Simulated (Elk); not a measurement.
## Ce under changes of volume

One of the cells (34.371 Å³/atom); the others are scaled copies at fixed shape and fractional positions:

```
Ce
1.0
     0.00000    2.58060    2.58060
     2.58060    0.00000    2.58060
     2.58060    2.58060    0.00000
Ce
1
Direct
  0.00000 0.00000 0.00000
```

```yaml
Program: Elk 11.2.3 (patched build)
Functional: LDA
Potentials_or_basis: APW+lo converged
rgkmax: 10
k_mesh: 9 × 9 × 9
Occupations: fermi-dirac, width 0.05 eV
Spin: collinear spin, ferromagnetic start
Seed_fields_in_the_spheres: "[1.0] a.u."
```

```tsv
volume (Å³/atom)	energy over the lowest point (meV/atom)	moment (μB per cell)
32.309	0.00	0.00
32.996	40.77	0.01
33.684	81.90	0.47
34.371	?	?
35.058	160.96	0.79
35.746	202.25	0.88
36.433	242.14	0.96
```

Task: What does the run at 34.371 Å³/atom give?

Result: Energy over the lowest point 122.40 meV/atom; moment 0.67 μB per cell.

Worked out: A Birch-Murnaghan fit of order 3 (a polynomial in V^(-2/3)) to the other rows has no minimum within the range. It gives 121.53 meV/atom at 34.371 Å³/atom, against the run's 122.40. 

Energies are extrapolated to zero smearing.

Caveats: no other magnetic states were tried; the magnetic or orbital state may not be the lowest; some core charge leaks from the spheres.

Run times: 7 timed runs behind this (LDA equation of state) took 44 s to 2.4 min of wall time each (median 52 s), on 4 threads of AMD EPYC 7R43 (Zen 3). Launch command: `OMP_NUM_THREADS=4 elk`. The hosts were shared with other jobs.
